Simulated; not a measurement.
# Mg2Cu3Si: a trial structure relaxed, part 3 of 3

Where does Mg2Cu3Si go from the start given, structure listed in a database for this formula (P6_3/mmc, No. 194)?

DFT PBE, scalar-relativistic, plane waves, PAW.

## (4) Changing settings: mp_grid.grid [18, 18, 9], dispersion d3bj

File input.yaml:

```yaml
crystal:
  lattice:
    - [5.0293371818, 0.0, 0.0]
    - [-2.5146685909, 4.3555337637, 0.0]
    - [0.0, 0.0, 7.9011244049]
  atoms:
    - { symbol: Mg, position: [0.3333333333, 0.6666666667, 0.0608053093] }
    - { symbol: Mg, position: [0.6666666667, 0.3333333333, 0.5608053093] }
    - { symbol: Mg, position: [0.6666666667, 0.3333333333, 0.9391946907] }
    - { symbol: Mg, position: [0.3333333333, 0.6666666667, 0.4391946907] }
    - { symbol: Si, position: [0.0, 0.0, 0.0] }
    - { symbol: Si, position: [0.0, 0.0, 0.5] }
    - { symbol: Cu, position: [0.1683839122, 0.3367678243, 0.75] }
    - { symbol: Cu, position: [0.8316160878, 0.1683839122, 0.25] }
    - { symbol: Cu, position: [0.3367678243, 0.1683839122, 0.25] }
    - { symbol: Cu, position: [0.6632321757, 0.8316160878, 0.75] }
    - { symbol: Cu, position: [0.1683839122, 0.8316160878, 0.75] }
    - { symbol: Cu, position: [0.8316160878, 0.6632321757, 0.25] }
basis:
  ecutwfc: 420
kpoints:
  mp_grid: { grid: [18, 18, 9] }
hamiltonian:
  xc: pbe
  dispersion: d3bj
scf:
  occupations: { method: gaussian, width: 0.1 }
output:
  forces: true
  eigenvalues: true
  stress: true
```

On the command line:

```sh
$ dft run input.yaml --threads 1 --pin off --max-ram 2560MiB --backend cpu --events-out ev --progress --plain --runs-dir out
```

Standard output, cut to the lines that bear on the results:

```text
Warning: RAYON_NUM_THREADS=1 ignored (pool sized by the plan → 1); use --threads N
[...]
Pseudopotentials: kind: paw
Pseudopotential: Mg, paw, valence charge 10, recommended cutoff 420 eV (normal), Mg.paw
Pseudopotential: Si, paw, valence charge 4, recommended cutoff 420 eV (normal), Si.paw
Pseudopotential: Cu, paw, valence charge 19, recommended cutoff 420 eV (normal), Cu.paw
Functional definition: PBE
[...]
Crystal: 12 atoms, lattice volume = 173.078 Å³
[...]
  atom   5  Si    -0.00000000    -0.00000000     0.00000000
  atom   6  Si    -0.00000000    -0.00000000     0.00000000
  atom   7  Cu    -0.00000000     0.02762047     0.00000000
  atom   8  Cu    -0.02392003     0.01381024     0.00000000
[...]
--- Stress (GPa, compression-positive) ---
       -5.278300       0.000000       0.000000
        0.000000      -5.278300       0.000000
        0.000000       0.000000      -5.563726
  P = ⅓ Tr σ = -5.3734 GPa (-53.734 kbar)
--- Band table (eV; the first three rows and the last of 185) ---
[...]
```

Wall time 2.5 min (1 thread of Arm Neoverse V1, shared host); peak memory 1.9 GiB.

```csv
run,ending,energy change,pressure (GPa),gap (eV),force (eV/Å),cycles,time
step 3,converged,0,0.0,0.00,0.01,-,5.9 min
variant,converged,-457.2 meV/atom (offset of the dispersion model),-5.4,0.00,0.03,8,2.5 min
```

Changing the k-point mesh and dispersion term moves the energy by -457.2 meV/atom, and the pressure goes from 0.0 to -5.4 GPa and the largest force goes from 0.01 to 0.03 eV/Å.

## (5) Results

This closing draws on all 3 parts. Changes of volume or cell count from the first structure of part 1.

Formation energies count from the elements, computed with the same settings in runs not shown here.

| quantity | value |
| --- | --- |
| cell | a = 5.029 Å, b = 5.029 Å, c = 7.901 Å, α = 90.00°, β = 90.00°, γ = 120.00° |
| space group | P6_3/mmc (No. 194) |
| volume | 14.42 Å³/atom |
| gap on the mesh | none (metal) |
| formation energy from the elements | -0.242 eV/atom |

The space group stayed P6_3/mmc, and from the first guess the volume went from 13.92 to 14.42 Å³/atom. With -0.24 eV/atom it lies under the elements, which doesn't yet make it stable against other compounds of them.
